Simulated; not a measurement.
# MgBr− (quintet): correlated methods under varied settings, part 2 of 2

Gaussian basis; the settings change from run to run. The steps go on from the part before.

## 7. BCCD(T) on ROHF/pcseg-2

The input, in.yaml:

```yaml
crystal:
  periodic: [false, false, false]
  atoms:
    - {symbol: Br, position_ang: [0.000000, 0.000000, 0.000000]}
    - {symbol: Mg, position_ang: [0.000000, 0.000000, 2.474900]}
basis:
  gaussian: {orbitals: pcseg-2, fitting: {mean_field: def2-universal-jkfit}}
total_charge: -1
magnetization: {spin_polarized: false, initial_magnetization: 4}
correlation: {method: bccd_t, electrons: outside_noble_gas}
scf: {lower_state_search: off}
output: {forces: true}
```

On the command line:

```sh
$ dft run in.yaml --threads 1 --pin off --events-out ev --progress --plain --max-ram 2393MiB
```

The log of the run (excerpt; [...] marks lines left out):

```text
Functional definition: HF
  name "HF"
  cite "Fock, Z. Phys. 61, 126 (1930) doi:10.1007/BF01340294"
  parent pbe
[...]
378 factors; integrals over basis functions are off by at most 3.2e-1 eV
[...]
mean field -75427.27844374 eV, -2771.9013563618 hartree, gradient 1.0e-6 eV, S^2 6.000000; 0 other end points of the search recorded, 0 dependent functions left out
19 core orbitals not correlated: weight in the atoms' cores, before any rotation towards them, 1.000 or more for the frozen orbitals, at most 0.000 for the correlated occupied ones
reference -75427.27844374 eV, -2771.9013563618 hartree; 7, 3 occupied and 36, 40 virtual orbitals, 378 factors
second order -3.95794251 eV of doubles, -0.08535741 eV of singles
cycle   1  -4.48157538 eV  change   -4.4e-1 eV  update   4.4e-2
[...]
cycle  13  -4.60268064 eV  change    3.6e-8 eV  update   3.2e-7
perturbative correction -0.14241123 eV, -0.0052335162 hartree
[...]
Total energy: -75432.02353561 eV, -2772.0757352716 hartree
Atom 0 at     0.000000     0.000000     0.000000 Å, force     0.000000     0.000000    -2.118337 eV/Å
Atom 1 at     0.000000     0.000000     2.474900 Å, force    -0.000000    -0.000000     2.118337 eV/Å
Dipole moment:     0.000000     0.000000    -2.403541 e Å
Checks for a lower state left out: starts, cluster_reference, orbital_swaps, neighbouring_geometries, increment
```

Wall time 4.2 s (1 thread of Arm Neoverse V1, shared host).

From the report: correlation -4.7451 eV; largest double amplitude 0.04.

## 8. CASCI(4,8)/6-31G

The input, in.yaml:

```yaml
crystal:
  periodic: [false, false, false]
  atoms:
    - {symbol: Br, position_ang: [0.000000, 0.000000, 0.000000]}
    - {symbol: Mg, position_ang: [0.000000, 0.000000, 2.474900]}
basis:
  gaussian: {orbitals: 6-31G}
total_charge: -1
magnetization: {spin_polarized: false, initial_magnetization: 4}
correlation: {active_space: {window: {electrons: 4, orbitals: 8}, fixed_orbitals: true, states: [{multiplicity: 5, weights: [1, 1]}]}}
scf: {lower_state_search: off}
```

Same command.

The log of the run:

```text
Functional definition: HF
  name "HF"
  cite "Fock, Z. Phys. 61, 126 (1930) doi:10.1007/BF01340294"
  parent pbe
  exchange = exact_x
  correlation = 0
these checks for a lower state are left out or cut short: stability, starts, cluster_reference, orbital_swaps, neighbouring_geometries, increment
670 factors; integrals over basis functions are off by at most 1.1e-7 eV
mean field evaluation 1: about -75411.4563 eV, gradient 2.9e1 eV
mean field evaluation 2: about -75411.5073 eV, gradient 2.9e1 eV
mean field evaluation 4: about -75416.9721 eV, gradient 2.4e0 eV
mean field evaluation 8: about -75417.0343 eV, gradient 2.0e-4 eV
mean field -75417.03434811 eV, -2771.5248927913 hartree, gradient 7.3e-6 eV, S^2 6.000000; 0 other end points of the search recorded, 0 dependent functions left out
reference -75417.03434811 eV, -2771.5248927913 hartree; 26, 22 occupied and 16, 20 virtual orbitals, 670 factors
state -75417.10826429 eV, -2771.5276091607 hartree
state -75415.77840570 eV, -2771.4787377589 hartree
Total energy: -75416.44333500 eV, -2771.5031734598 hartree
Checks for a lower state left out: stability, starts, cluster_reference, orbital_swaps, neighbouring_geometries, increment
```

Run time: 0.54 s. Hardware: 1 thread of Arm Neoverse V1, shared host.

From the report: 20 determinants; active occupations (of the averaged states) 1.00, 1.00, 1.00, 0.50, 0.50, 0.00, 0.00, 0.00.

## 9. CCSD on UHF/def2-mTZVP

The input, in.yaml:

```yaml
crystal:
  periodic: [false, false, false]
  atoms:
    - {symbol: Br, position_ang: [0.000000, 0.000000, 0.000000]}
    - {symbol: Mg, position_ang: [0.000000, 0.000000, 2.474900]}
basis:
  gaussian: {orbitals: def2-mTZVP}
total_charge: -1
magnetization: {spin_polarized: true, initial_magnetization: 4}
correlation: {method: ccsd, electrons: outside_noble_gas}
output: {forces: true}
```

Same command.

The log of the run (excerpt; [...] marks lines left out):

```text
Functional definition: HF
  name "HF"
  cite "Fock, Z. Phys. 61, 126 (1930) doi:10.1007/BF01340294"
  parent pbe
[...]
465 factors; integrals over basis functions are off by at most 3.0e-4 eV
[...]
a density is far from that of the atoms, so the factors are made again for it
484 factors; integrals over basis functions are off by at most 1.4e-4 eV
[...]
mean field -75420.54282650 eV, -2771.6538269940 hartree, gradient 2.9e-6 eV, S^2 6.006651; 23 other end points of the search recorded, 0 dependent functions left out
determinant -75420.54282650 eV, -2771.6538269940 hartree, with singles and doubles -75424.02036999 eV, -2771.7816243598 hartree
determinant -75420.35541592 eV, -2771.6469397821 hartree, with singles and doubles -75423.83143143 eV, -2771.7746809960 hartree
[...]
determinant -75420.54282650 eV, -2771.6538269940 hartree, with singles and doubles -75424.02910296 eV, -2771.7819452906 hartree
determinant -75420.35541592 eV, -2771.6469397821 hartree, with singles and doubles -75423.83960990 eV, -2771.7749815493 hartree
19 core orbitals not correlated: weight in the atoms' cores, before any rotation towards them, 1.000 or more for the frozen orbitals, at most 0.000 for the correlated occupied ones
reference -75420.54282650 eV, -2771.6538269940 hartree; 7, 3 occupied and 24, 28 virtual orbitals, 484 factors
second order -3.03945637 eV of doubles, -0.00000000 eV of singles
cycle   1  -3.48627658 eV  change   -1.3e-7 eV  update   1.9e-6
[...]
cycle   5  -3.48627578 eV  change   -1.3e-7 eV  update   1.1e-7
[...]
Total energy: -75424.02910228 eV, -2771.7819452657 hartree
Atom 0 at     0.000000     0.000000     0.000000 Å, force    -0.000000    -0.000000    -2.014003 eV/Å
Atom 1 at     0.000000     0.000000     2.474900 Å, force    -0.000000     0.000000     2.014003 eV/Å
Dipole moment:    -0.000000     0.000000    -1.989741 e Å
```

It took 29 s on 1 thread of Arm Neoverse V1, shared host.

From the report: ⟨S²⟩ of the determinant 6.007 (pure quintet: 6.00); correlation -3.4863 eV; T1 0.010; largest double amplitude 0.06.

## 10. BCCD on UHF/def2-SVP

The input, in.yaml:

```yaml
crystal:
  periodic: [false, false, false]
  atoms:
    - {symbol: Br, position_ang: [0.000000, 0.000000, 0.000000]}
    - {symbol: Mg, position_ang: [0.000000, 0.000000, 2.474900]}
basis:
  gaussian: {orbitals: def2-SVP}
total_charge: -1
magnetization: {spin_polarized: true, initial_magnetization: 4}
correlation: {method: bccd, electrons: valence, diis_vectors: 2}
scf: {lower_state_search: off}
```

The command is unchanged.

The log of the run (excerpt; [...] marks lines left out):

```text
Functional definition: HF
  name "HF"
  cite "Fock, Z. Phys. 61, 126 (1930) doi:10.1007/BF01340294"
  parent pbe
[...]
450 factors; integrals over basis functions are off by at most 3.2e-4 eV
[...]
mean field -75416.60348041 eV, -2771.5090586950 hartree, gradient 2.1e-6 eV, S^2 6.006394; 0 other end points of the search recorded, 0 dependent functions left out
10 core orbitals not correlated: weight in the atoms' cores, before any rotation towards them, 1.000 or more for the frozen orbitals, at most 0.000 for the correlated occupied ones
reference -75416.60348041 eV, -2771.5090586950 hartree; 16, 12 occupied and 24, 28 virtual orbitals, 450 factors
second order -6.18198708 eV of doubles, -0.00000000 eV of singles
cycle   1  -6.29338341 eV  change   -1.1e-1 eV  update   5.0e-2
[...]
cycle  12  -6.45929659 eV  change   -2.5e-5 eV  update   1.7e-5
Total energy: -75423.06277700 eV, -2771.7464334666 hartree
Checks for a lower state left out: stability, starts, cluster_reference, orbital_swaps, neighbouring_geometries, increment
```

Run time: 1.7 s. Hardware: 1 thread of Arm Neoverse V1, shared host.

From the report: ⟨S²⟩ of the determinant 6.006 (pure quintet: 6.00); correlation -6.4593 eV; largest double amplitude 0.09.

## 11. All runs side by side

 † marks a result that the program doubts.

```
                                                 level         correlated  functions  energy (eV)    time
MRCISD+Q(relaxed)(8,7)/STO-3G (mean of several states)            valence         27  -74574.9627   1.8 s
                            NEVPT4(SD)(8,6)/def2-SVP †  outside noble gas         50  -75420.1215   5.5 s
                                   CCSD on ROHF/STO-3G            valence         27  -74583.3096   1.8 s
                          CCSD/6-31G (on PBE orbitals)  outside noble gas         42  -75417.8495    11 s
                                    BCCD on ROHF/6-31G  outside noble gas         42  -75418.0485   6.5 s
                               BCCD(T) on ROHF/pcseg-2  outside noble gas         62  -75432.0235   4.2 s
             CASCI(4,8)/6-31G (mean of several states)                            42  -75416.4433  0.54 s
                                CCSD on UHF/def2-mTZVP  outside noble gas         50  -75424.0291    29 s
                                  BCCD on UHF/def2-SVP            valence         50  -75423.0628   1.7 s
```

## 12. Summary of results

The summary covers parts 1 to 2.

| quantity | value |
| --- | --- |
| runs | 9 |
| quickest | CASCI(4,8)/6-31G (mean of several states), 0.54 s |
| slowest | CCSD on UHF/def2-mTZVP, 29 s |

Total energies in different bases, with other cores or another treatment of relativity can't be set against each other. «valence» and «outside noble gas» are the program's key words; the logs give how many orbitals each freezes, and for Ga to Kr the 3d shell needn't follow the word's plain sense. CCSD on UHF/def2-mTZVP took 53 times as long as CASCI(4,8)/6-31G (mean of several states); the jobs differ in more than the method.
